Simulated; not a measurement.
# GeH5 (doublet): correlated methods under varied settings at distance H1–H2 along a hydrogen transfer = 1.355 Å

What do other methods and options give for GeH5 (doublet) at this geometry, and how long do they take?

The runs use an electronic-structure code, Gaussian basis; the settings change from run to run.

5 further runs of the same task are left out: 5 that didn't finish.

**1. The system**

The geometry derives from fragments relaxed apart (PBE0/def2-TZVP) and kept rigid, so it is no stationary point. A hydrogen atom is moved between rigid fragments. No spin-orbit coupling is included. 

6 atoms, charge 0, spin multiplicity 2.

Atoms are counted from 1 here; the program's logs count them from 0.

Bond lengths: H2–Ge3 1.530 Å, Ge3–H4 1.539 Å, Ge3–H5 1.539 Å, Ge3–H6 1.539 Å. Angles: H2–Ge3–H4 107.7°, H2–Ge3–H5 107.7°, H2–Ge3–H6 107.7°, H4–Ge3–H5 111.2°, H4–Ge3–H6 111.2°, H5–Ge3–H6 111.2°.

**2. HF/STO-3G**

in.yaml

```yaml
crystal:
  periodic: [false, false, false]
  atoms:
    - {symbol: H, position_ang: [-2.845957, 0.000000, -0.000001]}
    - {symbol: H, position_ang: [-1.490957, 0.000000, 0.000000]}
    - {symbol: Ge, position_ang: [0.039043, 0.000000, 0.000000]}
    - {symbol: H, position_ang: [0.507712, -1.465915, 0.000000]}
    - {symbol: H, position_ang: [0.507712, 0.732957, -1.269519]}
    - {symbol: H, position_ang: [0.507712, 0.732957, 1.269520]}
basis:
  gaussian: {orbitals: STO-3G}
magnetization: {spin_polarized: false, initial_magnetization: 1}
hamiltonian: {xc: hf}
output: {forces: true, orbitals: {seedname: orbitals}}
```

Run with:

```
$ dft run in.yaml --threads 1 --pin off --events-out ev --progress --plain --max-ram 2393MiB
```

Standard output:

```text
Functional definition: HF
  name "HF"
  cite "Fock, Z. Phys. 61, 126 (1930) doi:10.1007/BF01340294"
  parent pbe
  exchange = exact_x
  correlation = 0
245 factors; integrals over basis functions are off by at most 2.6e-5 eV
mean field evaluation 1: about -55905.3686 eV, gradient 7.6e0 eV
mean field evaluation 2: about -55905.3837 eV, gradient 7.6e0 eV
mean field evaluation 4: about -55906.4222 eV, gradient 6.3e-1 eV
mean field evaluation 8: about -55906.4237 eV, gradient 7.1e-4 eV
mean field -55906.42369527 eV, -2054.5231760660 hartree, gradient 3.5e-6 eV, S^2 0.750000; 0 other end points of the search recorded, 0 dependent functions left out
the calculation of the forces begins
reference -55906.42369527 eV, -2054.5231760660 hartree; 19, 18 occupied and 4, 5 virtual orbitals, 245 factors
Total energy: -55906.42369527 eV, -2054.5231760660 hartree
Atom 0 at    -2.845957     0.000000    -0.000001 Å, force    -1.088967    -0.000000    -0.000000 eV/Å
Atom 1 at    -1.490957     0.000000     0.000000 Å, force     2.293717     0.000000     0.000001 eV/Å
Atom 2 at     0.039043     0.000000     0.000000 Å, force     0.236409    -0.000008     0.000000 eV/Å
Atom 3 at     0.507712    -1.465915     0.000000 Å, force    -0.480388     2.091909     0.000000 eV/Å
Atom 4 at     0.507712     0.732957    -1.269519 Å, force    -0.480386    -1.045951     1.811643 eV/Å
Atom 5 at     0.507712     0.732957     1.269520 Å, force    -0.480385    -1.045950    -1.811643 eV/Å
Dipole moment:     0.019586     0.000000     0.000000 e Å
```

Run time: 0.27 s. Hardware: 1 thread of Arm Neoverse N1, shared host.

**3. HF/cc-pVDZ**

in.yaml, as its differences from that of step 2:

```diff
@@ -10,3 +10,3 @@
 basis:
-  gaussian: {orbitals: STO-3G}
+  gaussian: {orbitals: cc-pVDZ}
 magnetization: {spin_polarized: false, initial_magnetization: 1}
```

The command is unchanged.

Standard output (excerpt; [...] marks lines left out):

```text
Functional definition: HF
  name "HF"
  cite "Fock, Z. Phys. 61, 126 (1930) doi:10.1007/BF01340294"
  parent pbe
[...]
543 factors; integrals over basis functions are off by at most 1.4e-3 eV
[...]
mean field -56548.65666609 eV, -2078.1248024226 hartree, gradient 6.2e-5 eV, S^2 0.750000; 0 other end points of the search recorded, 0 dependent functions left out
[...]
reference -56548.65666609 eV, -2078.1248024226 hartree; 19, 18 occupied and 33, 34 virtual orbitals, 543 factors
Total energy: -56548.65666609 eV, -2078.1248024226 hartree
Atom 0 at    -2.845957     0.000000    -0.000001 Å, force    -0.985387    -0.000000    -0.000000 eV/Å
Atom 1 at    -1.490957     0.000000     0.000000 Å, force     0.300277     0.000000     0.000000 eV/Å
Atom 2 at     0.039043     0.000000     0.000000 Å, force     0.354271    -0.000007     0.000000 eV/Å
Atom 3 at     0.507712    -1.465915     0.000000 Å, force     0.110278     0.114524     0.000000 eV/Å
Atom 4 at     0.507712     0.732957    -1.269519 Å, force     0.110280    -0.057259     0.099177 eV/Å
Atom 5 at     0.507712     0.732957     1.269520 Å, force     0.110280    -0.057259    -0.099177 eV/Å
Dipole moment:     0.078292     0.000000     0.000000 e Å
```

Run time: 1.2 s. Hardware: 1 thread of Arm Neoverse N1, shared host.

**4. MRCISD+Q(7,7)/STO-3G**

in.yaml, as its differences from that of step 3:

```diff
@@ -10,5 +10,5 @@
 basis:
-  gaussian: {orbitals: cc-pVDZ}
+  gaussian: {orbitals: STO-3G}
 magnetization: {spin_polarized: false, initial_magnetization: 1}
-hamiltonian: {xc: hf}
-output: {forces: true, orbitals: {seedname: orbitals}}
+correlation: {method: fic_mrcisd_q, electrons: outside_noble_gas, active_space: {window: {electrons: 7, orbitals: 7}}}
+scf: {lower_state_search: off}
```

Launched as before.

Standard output (excerpt; [...] marks lines left out):

```text
Functional definition: HF
  name "HF"
  cite "Fock, Z. Phys. 61, 126 (1930) doi:10.1007/BF01340294"
  parent pbe
[...]
245 factors; integrals over basis functions are off by at most 2.6e-5 eV
[...]
mean field -55906.42369527 eV, -2054.5231760660 hartree, gradient 3.5e-6 eV, S^2 0.750000; 0 other end points of the search recorded, 0 dependent functions left out
reference -55906.42369527 eV, -2054.5231760660 hartree; 19, 18 occupied and 4, 5 virtual orbitals, 245 factors
state -55907.70319055 eV, -2054.5701966504 hartree
contracted CI cycle   1: correlation 0.00000000 eV, 0.0000000000 hartree, residual 4.37e0 eV
contracted CI cycle   2: correlation -0.52557254 eV, -0.0193144345 hartree, residual 8.47e-1 eV
contracted CI cycle   3: correlation -0.54735958 eV, -0.0201150936 hartree, residual 1.81e-1 eV
contracted CI cycle   4: correlation -0.54843733 eV, -0.0201547001 hartree, residual 5.78e-2 eV
contracted CI cycle   5: correlation -0.54854295 eV, -0.0201585814 hartree, residual 1.80e-2 eV
contracted CI cycle   6: correlation -0.54855160 eV, -0.0201588993 hartree, residual 3.86e-3 eV
contracted CI cycle   7: correlation -0.54855194 eV, -0.0201589119 hartree, residual 7.84e-4 eV
state -55907.70319055 eV, -2054.5701966504 hartree; corrected -55908.26180763 eV, -2054.5907254495 hartree
Total energy: -55908.26180763 eV, -2054.5907254495 hartree
Checks for a lower state left out: stability, starts, cluster_reference, orbital_swaps, neighbouring_geometries, increment
```

It took 2.6 s on 1 thread of Arm Neoverse N1, shared host.

From the report: 625 determinants; active occupations 1.98, 1.97, 1.97, 1.00, 0.03, 0.02, 0.02.

**5. The runs in one table**

Where basis and cores are those of an earlier UCCSDT(Q)/cc-pVDZ run (-56552.8546 eV), and the state is the same kind, the miss against it is given.

| level | correlated | functions | energy (eV) | from UCCSDT(Q) (meV) | time |
| --- | --- | --- | --- | --- | --- |
| HF/STO-3G |  | 23 | -55906.4237 |  | 0.27 s |
| HF/cc-pVDZ |  | 52 | -56548.6567 | 4197.9 | 1.2 s |
| MRCISD+Q(7,7)/STO-3G | outside noble gas | 23 | -55908.2618 |  | 2.6 s |

**6. Results**

| quantity | value |
| --- | --- |
| runs | 3 |
| quickest | HF/STO-3G, 0.27 s |
| slowest | MRCISD+Q(7,7)/STO-3G, 2.6 s |

Total energies in different bases, with other cores or another treatment of relativity can't be set against each other. MRCISD+Q(7,7)/STO-3G took 10 times as long as HF/STO-3G; the jobs differ in more than the method. Hartree-Fock, CASSCF and CASCI lack dynamic correlation by design.
